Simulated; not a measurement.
# AlGaHCl (triplet): one geometry, many settings

What do other methods and options give for AlGaHCl (triplet) at this geometry, and how long do they take?

Program: an electronic-structure code, Gaussian basis. Level of theory: the settings change from run to run. These are calculated values, not measurements.

24 further runs of the same task are left out: 1 for a known fault of the program, 11 that didn't finish, 12 set aside as unsound or not needed.

### 1 The system

The geometry is a PBE0/def2-TZVP stationary point (not a proven minimum). No spin-orbit coupling is included. The filled d shell of Ga may be among the frozen orbitals whatever the setting's name suggests; the logs give the count.

4 atoms, charge 0, spin multiplicity 3.

Atoms are counted from 1 here; the program's logs count them from 0.

Bond lengths: Al1–Ga2 2.481 Å, Ga2–Cl3 2.167 Å, Ga2–H4 1.565 Å. Angles: Al1–Ga2–Cl3 111.1°, Al1–Ga2–H4 129.5°, Cl3–Ga2–H4 119.4°.

### 2 MP2 on ROHF/cc-pVDZ

File in.yaml:

```yaml
crystal:
  periodic: [false, false, false]
  atoms:
    - {symbol: Al, position_ang: [0.000000, -0.731650, 2.134388]}
    - {symbol: Ga, position_ang: [0.000000, 0.600560, 0.041906]}
    - {symbol: Cl, position_ang: [0.000000, -0.685503, -1.702572]}
    - {symbol: H, position_ang: [0.000000, 2.154230, -0.148441]}
basis:
  gaussian: {orbitals: cc-pVDZ}
magnetization: {spin_polarized: false, initial_magnetization: 2}
correlation: {method: mp2, electrons: outside_noble_gas}
scf: {lower_state_search: off}
```

Launch:

```sh
dft run in.yaml --threads 1 --pin off --events-out ev --progress --plain --max-ram 2393MiB
```

Output:

```text
Functional definition: HF
  name "HF"
  cite "Fock, Z. Phys. 61, 126 (1930) doi:10.1007/BF01340294"
  parent pbe
  exchange = exact_x
  correlation = 0
these checks for a lower state are left out or cut short: stability, starts, cluster_reference, orbital_swaps, neighbouring_geometries, increment
742 factors; integrals over basis functions are off by at most 8.6e-4 eV
mean field evaluation 1: about -71434.5526 eV, gradient 1.3e1 eV
mean field evaluation 2: about -71434.5596 eV, gradient 1.3e1 eV
mean field evaluation 4: about -71435.9230 eV, gradient 1.6e0 eV
mean field evaluation 8: about -71436.0846 eV, gradient 1.5e-1 eV
mean field -71436.08492814 eV, -2625.2276999916 hartree, gradient 1.9e-6 eV, S^2 2.000000; 0 other end points of the search recorded, 0 dependent functions left out
24 core orbitals not correlated: weight in the atoms' cores, before any rotation towards them, 0.986 or more for the frozen orbitals, at most 0.017 for the correlated occupied ones
reference -71436.08492814 eV, -2625.2276999916 hartree; 8, 6 occupied and 36, 38 virtual orbitals, 742 factors
second order -6.04702638 eV of doubles, -0.04052950 eV of singles
Total energy: -71442.17248402 eV, -2625.4514135438 hartree
Checks for a lower state left out: stability, starts, cluster_reference, orbital_swaps, neighbouring_geometries, increment
```

Run time: 0.96 s. Hardware: 1 thread of Arm Neoverse V2, shared host.

### 3 CISD/6-31G

Changes to in.yaml since step 2:

```diff
@@ -8,5 +8,5 @@
 basis:
-  gaussian: {orbitals: cc-pVDZ}
+  gaussian: {orbitals: 6-31G, point_charges: [{charge: -1.00, position_ang: [3.901, -0.343, -0.106]}]}
 magnetization: {spin_polarized: false, initial_magnetization: 2}
-correlation: {method: mp2, electrons: outside_noble_gas}
-scf: {lower_state_search: off}
+correlation: {active_space: {ras: {orbitals: [11, 2, 25], electrons: 24, max_holes: 2, max_particles: 2}, fixed_orbitals: true}}
+output: {forces: true}
```

Same command.

Output:

```text
Functional definition: HF
  name "HF"
  cite "Fock, Z. Phys. 61, 126 (1930) doi:10.1007/BF01340294"
  parent pbe
  exchange = exact_x
  correlation = 0
563 factors; integrals over basis functions are off by at most 6.5e-4 eV
mean field evaluation 1: about -71425.0644 eV, gradient 1.3e1 eV
mean field evaluation 2: about -71425.1111 eV, gradient 1.3e1 eV
mean field evaluation 4: about -71426.4339 eV, gradient 1.9e0 eV
mean field evaluation 8: about -71426.5961 eV, gradient 7.2e-1 eV
mean field evaluation 16: about -71426.6376 eV, gradient 1.7e-5 eV
mean field evaluation 32: about -71426.4521 eV, gradient 4.2e-1 eV
mean field -71426.63764367 eV, -2624.8805186912 hartree, gradient 3.0e-6 eV, S^2 2.000000; 4 other end points of the search recorded, 0 dependent functions left out
reference -71426.63764367 eV, -2624.8805186912 hartree; 32, 30 occupied and 25, 27 virtual orbitals, 563 factors
state -71433.23866552 eV, -2625.1231017697 hartree
the calculation of the forces begins
Total energy: -71433.23866552 eV, -2625.1231017697 hartree
Atom 0 at     0.000000    -0.731650     2.134388 Å, force    -0.043524    -0.098147     0.283965 eV/Å
Atom 1 at     0.000000     0.600560     0.041906 Å, force     0.637615     0.564864     0.924866 eV/Å
Atom 2 at     0.000000    -0.685503    -1.702572 Å, force    -0.225064    -0.746077    -1.244813 eV/Å
Atom 3 at     0.000000     2.154230    -0.148441 Å, force    -0.119424     0.177489    -0.056608 eV/Å
Dipole moment:     0.343360     0.241178     0.599274 e Å
```

It took 30 s on 1 thread of Arm Neoverse V2, shared host.

From the report: 637,794 determinants.

### 4 CCSD on UHF/6-31G*

File in.yaml:

```yaml
crystal:
  periodic: [false, false, false]
  atoms:
    - {symbol: Al, position_ang: [0.000000, -0.731650, 2.134388]}
    - {symbol: Ga, position_ang: [0.000000, 0.600560, 0.041906]}
    - {symbol: Cl, position_ang: [0.000000, -0.685503, -1.702572]}
    - {symbol: H, position_ang: [0.000000, 2.154230, -0.148441]}
basis:
  gaussian: {orbitals: "6-31G*", point_charges: [{charge: -0.50, position_ang: [2.569, -0.973, -0.695]}]}
magnetization: {spin_polarized: true, initial_magnetization: 2}
correlation: {method: ccsd, electrons: outside_noble_gas, diis_vectors: 12}
accuracy: high
scf: {lower_state_search: off}
output: {forces: true}
```

Launched as before.

Output:

```text
Functional definition: HF
  name "HF"
  cite "Fock, Z. Phys. 61, 126 (1930) doi:10.1007/BF01340294"
  parent pbe
  exchange = exact_x
  correlation = 0
these checks for a lower state are left out or cut short: starts, cluster_reference, orbital_swaps, neighbouring_geometries, increment
1381 factors; integrals over basis functions are off by at most 3.8e-9 eV
mean field evaluation 1: about -71426.7229 eV, gradient 1.0e1 eV
mean field evaluation 2: about -71426.7752 eV, gradient 1.0e1 eV
mean field evaluation 4: about -71428.2220 eV, gradient 2.1e0 eV
mean field evaluation 8: about -71428.4047 eV, gradient 5.6e-1 eV
mean field evaluation 16: about -71428.4454 eV, gradient 2.0e-5 eV
mean field -71428.44535397 eV, -2624.9469508193 hartree, gradient 2.2e-8 eV, S^2 2.011630; 0 other end points of the search recorded, 0 dependent functions left out
24 core orbitals not correlated: weight in the atoms' cores, before any rotation towards them, 0.987 or more for the frozen orbitals, at most 0.016 for the correlated occupied ones
reference -71428.44535397 eV, -2624.9469508193 hartree; 8, 6 occupied and 43, 45 virtual orbitals, 1381 factors
second order -5.63963627 eV of doubles, -0.00000000 eV of singles
cycle   1  -6.26119378 eV  change   -6.2e-1 eV  update   8.1e-2
cycle   2  -6.51668123 eV  change   -2.6e-1 eV  update   3.8e-2
cycle   3  -6.57267870 eV  change   -5.6e-2 eV  update   2.2e-2
cycle   4  -6.58133417 eV  change   -8.7e-3 eV  update   1.3e-2
cycle   5  -6.58645802 eV  change   -5.1e-3 eV  update   5.8e-3
cycle   6  -6.58855963 eV  change   -2.1e-3 eV  update   2.7e-3
cycle   7  -6.58866967 eV  change   -1.1e-4 eV  update   1.7e-3
cycle   8  -6.58891042 eV  change   -2.4e-4 eV  update   1.4e-3
cycle   9  -6.58914734 eV  change   -2.4e-4 eV  update   1.2e-3
cycle  10  -6.58895047 eV  change    2.0e-4 eV  update   9.1e-4
cycle  11  -6.58903151 eV  change   -8.1e-5 eV  update   4.6e-4
cycle  12  -6.58924677 eV  change   -2.2e-4 eV  update   1.9e-4
cycle  13  -6.58923010 eV  change    1.7e-5 eV  update   7.6e-5
cycle  14  -6.58922135 eV  change    8.7e-6 eV  update   3.2e-5
cycle  15  -6.58922678 eV  change   -5.4e-6 eV  update   1.4e-5
cycle  16  -6.58922583 eV  change    9.4e-7 eV  update   6.6e-6
cycle  17  -6.58922806 eV  change   -2.2e-6 eV  update   3.8e-6
cycle  18  -6.58922643 eV  change    1.6e-6 eV  update   2.2e-6
cycle  19  -6.58922525 eV  change    1.2e-6 eV  update   1.1e-6
cycle  20  -6.58922545 eV  change   -1.9e-7 eV  update   5.7e-7
cycle  21  -6.58922572 eV  change   -2.7e-7 eV  update   2.5e-7
cycle  22  -6.58922582 eV  change   -1.0e-7 eV  update   1.2e-7
cycle  23  -6.58922581 eV  change    4.8e-9 eV  update   5.4e-8
cycle  24  -6.58922581 eV  change    4.5e-9 eV  update   3.2e-8
cycle  25  -6.58922565 eV  change    1.6e-7 eV  update   8.8e-8
cycle  26  -6.58922562 eV  change    3.6e-8 eV  update   3.0e-8
cycle  27  -6.58922561 eV  change    9.7e-9 eV  update   1.1e-8
cycle  28  -6.58922560 eV  change    4.4e-9 eV  update   5.7e-9
cycle  29  -6.58922560 eV  change    1.4e-9 eV  update   3.4e-9
cycle  30  -6.58922560 eV  change   1.5e-10 eV  update   2.7e-9
cycle  31  -6.58922560 eV  change  -2.7e-10 eV  update   2.3e-9
cycle  32  -6.58922560 eV  change  -3.7e-10 eV  update   1.7e-9
the calculation of the forces begins
Total energy: -71435.03457957 eV, -2625.1891003938 hartree
Atom 0 at     0.000000    -0.731650     2.134388 Å, force    -0.007260    -0.144042     0.291584 eV/Å
Atom 1 at     0.000000     0.600560     0.041906 Å, force     0.395664    -0.506590    -0.352134 eV/Å
Atom 2 at     0.000000    -0.685503    -1.702572 Å, force    -0.219319     0.052101    -0.094514 eV/Å
Atom 3 at     0.000000     2.154230    -0.148441 Å, force    -0.048355     0.440266    -0.026164 eV/Å
Dipole moment:     0.258471     0.112343     0.365898 e Å
Checks for a lower state left out: starts, cluster_reference, orbital_swaps, neighbouring_geometries, increment
```

Run time: 31 s. Hardware: 1 thread of Arm Neoverse V2, shared host; peak memory 0.43 GiB.

From the report: ⟨S²⟩ of the determinant 2.012 (pure triplet: 2.00); correlation -6.5892 eV; T1 0.031; largest double amplitude 0.07.

### 5 BCCD(T) on UHF/cc-pVDZ

File in.yaml:

```yaml
crystal:
  periodic: [false, false, false]
  atoms:
    - {symbol: Al, position_ang: [0.000000, -0.731650, 2.134388]}
    - {symbol: Ga, position_ang: [0.000000, 0.600560, 0.041906]}
    - {symbol: Cl, position_ang: [0.000000, -0.685503, -1.702572]}
    - {symbol: H, position_ang: [0.000000, 2.154230, -0.148441]}
basis:
  gaussian: {orbitals: cc-pVDZ, fitting: {mean_field: def2-universal-jkfit}}
magnetization: {spin_polarized: true, initial_magnetization: 2}
hamiltonian: {pseudopotentials: {relativity: scalar}}
correlation: {method: bccd_t, electrons: outside_noble_gas, diis_vectors: 4}
output: {forces: true}
```

Launched as before.

Output:

```text
Functional definition: HF
  name "HF"
  cite "Fock, Z. Phys. 61, 126 (1930) doi:10.1007/BF01340294"
  parent pbe
  exchange = exact_x
  correlation = 0
540 factors; integrals over basis functions are off by at most 3.8e-1 eV
mean field evaluation 1: about -71888.1948 eV, gradient 1.0e1 eV
mean field evaluation 2: about -71889.4484 eV, gradient 4.4e0 eV
mean field evaluation 4: about -71889.7765 eV, gradient 8.4e-1 eV
mean field evaluation 8: about -71889.8658 eV, gradient 3.9e-2 eV
mean field evaluation 16: about -71889.8367 eV, gradient 4.4e-1 eV
mean field evaluation 32: about -71889.4483 eV, gradient 3.6e-1 eV
mean field evaluation 64: about -71889.4501 eV, gradient 1.5e-1 eV
mean field evaluation 96: about -71886.8153 eV, gradient 2.6e-3 eV
mean field evaluation 128: about -71887.6934 eV, gradient 1.8e0 eV
mean field evaluation 160: about -71885.8496 eV, gradient 3.1e-3 eV
mean field evaluation 192: about -71887.7875 eV, gradient 7.6e-3 eV
mean field -71889.86578266 eV, -2641.9038388114 hartree, gradient 1.8e-6 eV, S^2 2.015848; 11 other end points of the search recorded, 0 dependent functions left out
determinant -71889.86578266 eV, -2641.9038388114 hartree, with singles and doubles -71896.88371874 eV, -2642.1617432054 hartree
determinant -71889.45154621 eV, -2641.8886159029 hartree, with singles and doubles -71896.35344648 eV, -2642.1422560596 hartree
determinant -71887.78746883 eV, -2641.8274621872 hartree, with singles and doubles -71894.74875492 eV, -2642.0832847324 hartree
determinant -71886.81526426 eV, -2641.7917343280 hartree, with singles and doubles -71894.15292095 eV, -2642.0613882379 hartree
determinant -71889.86578266 eV, -2641.9038388114 hartree, with singles and doubles -71896.88558334 eV, -2642.1618117283 hartree
determinant -71889.45154621 eV, -2641.8886159029 hartree, with singles and doubles -71896.35487396 eV, -2642.1423085184 hartree
24 core orbitals not correlated: weight in the atoms' cores, before any rotation towards them, 0.984 or more for the frozen orbitals, at most 0.018 for the correlated occupied ones
reference -71889.86578266 eV, -2641.9038388114 hartree; 8, 6 occupied and 36, 38 virtual orbitals, 540 factors
second order -6.03954409 eV of doubles, -0.00000000 eV of singles
cycle   1  -7.01943424 eV  change    3.7e-4 eV  update   9.6e-3
cycle   2  -7.01604659 eV  change    3.4e-3 eV  update   4.5e-3
cycle   3  -7.01424818 eV  change    1.8e-3 eV  update   3.0e-3
cycle   4  -7.01525367 eV  change   -1.0e-3 eV  update   1.7e-3
cycle   5  -7.01623355 eV  change   -9.8e-4 eV  update   5.9e-4
cycle   6  -7.01620274 eV  change    3.1e-5 eV  update   1.9e-4
cycle   7  -7.01625429 eV  change   -5.2e-5 eV  update   8.2e-5
cycle   8  -7.01624288 eV  change    1.1e-5 eV  update   3.5e-5
cycle   9  -7.01623825 eV  change    4.6e-6 eV  update   1.6e-5
cycle  10  -7.01623623 eV  change    2.0e-6 eV  update   8.5e-6
cycle  11  -7.01623441 eV  change    1.8e-6 eV  update   4.7e-6
cycle  12  -7.01623493 eV  change   -5.2e-7 eV  update   3.3e-6
cycle  13  -7.01623490 eV  change    2.5e-8 eV  update   2.1e-6
cycle  14  -7.01623547 eV  change   -5.7e-7 eV  update   1.3e-6
cycle  15  -7.01623569 eV  change   -2.2e-7 eV  update   7.3e-7
cycle  16  -7.01623569 eV  change   -3.2e-9 eV  update   3.7e-7
cycle  17  -7.01623569 eV  change   7.9e-10 eV  update   1.8e-7
perturbative correction -0.20222945 eV, -0.0074317952 hartree
the calculation of the forces begins
Total energy: -71897.08424780 eV, -2642.1691125126 hartree
Relativity: scalar
Atom 0 at     0.000000    -0.731650     2.134388 Å, force    -0.000000    -0.181468     0.339303 eV/Å
Atom 1 at     0.000000     0.600560     0.041906 Å, force    -0.000000     0.234840    -0.012588 eV/Å
Atom 2 at     0.000000    -0.685503    -1.702572 Å, force     0.000000    -0.196900    -0.315551 eV/Å
Atom 3 at     0.000000     2.154230    -0.148441 Å, force     0.000000     0.143528    -0.011164 eV/Å
Dipole moment:    -0.000000     0.078073     0.541019 e Å
```

Wall time 21 s (1 thread of Arm Neoverse V2, shared host).

From the report: ⟨S²⟩ of the determinant 2.016 (pure triplet: 2.00); correlation -7.2185 eV; largest double amplitude 0.08.

### 6 CCSD on ROHF/cc-pVDZ

File in.yaml:

```yaml
crystal:
  periodic: [false, false, false]
  atoms:
    - {symbol: Al, position_ang: [0.000000, -0.731650, 2.134388]}
    - {symbol: Ga, position_ang: [0.000000, 0.600560, 0.041906]}
    - {symbol: Cl, position_ang: [0.000000, -0.685503, -1.702572]}
    - {symbol: H, position_ang: [0.000000, 2.154230, -0.148441]}
basis:
  gaussian: {orbitals: cc-pVDZ, point_charges: [{charge: -0.50, position_ang: [4.714, 0.785, 0.359]}]}
magnetization: {spin_polarized: false, initial_magnetization: 2}
correlation: {method: ccsd, electrons: outside_noble_gas}
accuracy: high
output: {forces: true}
```

Launched as before.

Output:

```text
Functional definition: HF
  name "HF"
  cite "Fock, Z. Phys. 61, 126 (1930) doi:10.1007/BF01340294"
  parent pbe
  exchange = exact_x
  correlation = 0
1459 factors; integrals over basis functions are off by at most 4.5e-9 eV
mean field evaluation 1: about -71434.6092 eV, gradient 1.3e1 eV
mean field evaluation 2: about -71434.6186 eV, gradient 1.3e1 eV
mean field evaluation 4: about -71435.9783 eV, gradient 1.6e0 eV
mean field evaluation 8: about -71436.1426 eV, gradient 1.5e-1 eV
mean field evaluation 16: about -71436.1430 eV, gradient 1.5e-8 eV
mean field evaluation 32: about -71435.8476 eV, gradient 4.5e-1 eV
mean field evaluation 64: about -71433.7193 eV, gradient 1.2e-1 eV
mean field evaluation 96: about -71431.8691 eV, gradient 1.2e0 eV
mean field evaluation 128: about -71433.0506 eV, gradient 2.8e0 eV
mean field evaluation 160: about -71435.8479 eV, gradient 4.2e-4 eV
mean field -71436.14296196 eV, -2625.2298326953 hartree, gradient 1.6e-8 eV, S^2 2.000000; 7 other end points of the search recorded, 0 dependent functions left out
mean field evaluation 192: about -71436.0702 eV, gradient 3.0e0 eV
determinant -71436.14296196 eV, -2625.2298326953 hartree, with singles and doubles -71443.20531905 eV, -2625.4893695314 hartree
determinant -71435.84793781 eV, -2625.2189907576 hartree, with singles and doubles -71442.78381259 eV, -2625.4738794544 hartree
determinant -71433.71667041 eV, -2625.1406681254 hartree, with singles and doubles -71441.15941738 eV, -2625.4141840314 hartree
determinant -71433.00282585 eV, -2625.1144348217 hartree, with singles and doubles -71440.43338773 eV, -2625.3875029340 hartree
determinant -71436.14296196 eV, -2625.2298326953 hartree, with singles and doubles -71443.20659489 eV, -2625.4894164175 hartree
determinant -71435.84793781 eV, -2625.2189907576 hartree, with singles and doubles -71442.78483938 eV, -2625.4739171885 hartree
24 core orbitals not correlated: weight in the atoms' cores, before any rotation towards them, 0.985 or more for the frozen orbitals, at most 0.017 for the correlated occupied ones
reference -71436.14296196 eV, -2625.2298326953 hartree; 8, 6 occupied and 36, 38 virtual orbitals, 1459 factors
second order -6.03070625 eV of doubles, -0.04000737 eV of singles
cycle   1  -7.06362982 eV  change    3.1e-6 eV  update   2.3e-6
cycle   2  -7.06362847 eV  change    1.4e-6 eV  update   1.5e-6
cycle   3  -7.06362705 eV  change    1.4e-6 eV  update   9.7e-7
cycle   4  -7.06362728 eV  change   -2.3e-7 eV  update   3.1e-7
cycle   5  -7.06362733 eV  change   -4.8e-8 eV  update   2.2e-7
cycle   6  -7.06362718 eV  change    1.5e-7 eV  update   1.6e-7
cycle   7  -7.06362707 eV  change    1.2e-7 eV  update   1.4e-7
cycle   8  -7.06362701 eV  change    5.9e-8 eV  update   1.2e-7
cycle   9  -7.06362698 eV  change    2.7e-8 eV  update   1.0e-7
cycle  10  -7.06362699 eV  change   -1.3e-8 eV  update   8.8e-8
cycle  11  -7.06362702 eV  change   -2.6e-8 eV  update   7.1e-8
cycle  12  -7.06362703 eV  change   -9.8e-9 eV  update   5.9e-8
cycle  13  -7.06362706 eV  change   -3.2e-8 eV  update   4.8e-8
cycle  14  -7.06362707 eV  change   -1.1e-8 eV  update   3.7e-8
cycle  15  -7.06362717 eV  change   -9.7e-8 eV  update   9.0e-8
cycle  16  -7.06362721 eV  change   -3.6e-8 eV  update   3.5e-8
cycle  17  -7.06362721 eV  change   -7.9e-9 eV  update   1.6e-8
cycle  18  -7.06362722 eV  change   -6.4e-9 eV  update   8.5e-9
cycle  19  -7.06362722 eV  change   -2.1e-9 eV  update   3.7e-9
cycle  20  -7.06362722 eV  change  -7.1e-10 eV  update   1.7e-9
the calculation of the forces begins
Total energy: -71443.20658918 eV, -2625.4894162078 hartree
Atom 0 at     0.000000    -0.731650     2.134388 Å, force    -0.030340    -0.192019     0.367563 eV/Å
Atom 1 at     0.000000     0.600560     0.041906 Å, force     0.178460     0.246619     0.059274 eV/Å
Atom 2 at     0.000000    -0.685503    -1.702572 Å, force    -0.067456    -0.252800    -0.413671 eV/Å
Atom 3 at     0.000000     2.154230    -0.148441 Å, force    -0.042881     0.186833    -0.023852 eV/Å
Dipole moment:     0.143507     0.144604     0.510422 e Å
```

It took 37 s on 1 thread of Arm Neoverse V2, shared host; peak memory 0.36 GiB.

From the report: correlation -7.0636 eV; T1 0.036; largest double amplitude 0.08.

### 7 All runs side by side

Where basis and cores are those of an earlier UCCSDT(Q)/cc-pVDZ run (-71443.4182 eV), and the state is the same kind, the miss against it is given.

| level | correlated | functions | energy (eV) | from UCCSDT(Q) (meV) | time |
| --- | --- | --- | --- | --- | --- |
| MP2 on ROHF/cc-pVDZ | outside noble gas | 68 | -71442.1725 | 1245.7 | 0.96 s |
| CISD/6-31G (beside a point charge) | valence | 57 | -71433.2387 |  | 30 s |
| CCSD on UHF/6-31G* (beside a point charge) | outside noble gas | 75 | -71435.0346 |  | 31 s |
| BCCD(T) on UHF/cc-pVDZ (relativity set) | outside noble gas | 68 | -71897.0842 |  | 21 s |
| CCSD on ROHF/cc-pVDZ (beside a point charge) | outside noble gas | 68 | -71443.2066 |  | 37 s |

### 8 Outcome

| quantity | value |
| --- | --- |
| runs | 5 |
| quickest | MP2 on ROHF/cc-pVDZ, 0.96 s |
| slowest | CCSD on ROHF/cc-pVDZ (beside a point charge), 37 s |

**Reading.** Total energies in different bases, with other cores or another treatment of relativity can't be set against each other. CCSD on ROHF/cc-pVDZ (beside a point charge) took 39 times as long as MP2 on ROHF/cc-pVDZ; the jobs differ in more than the method.
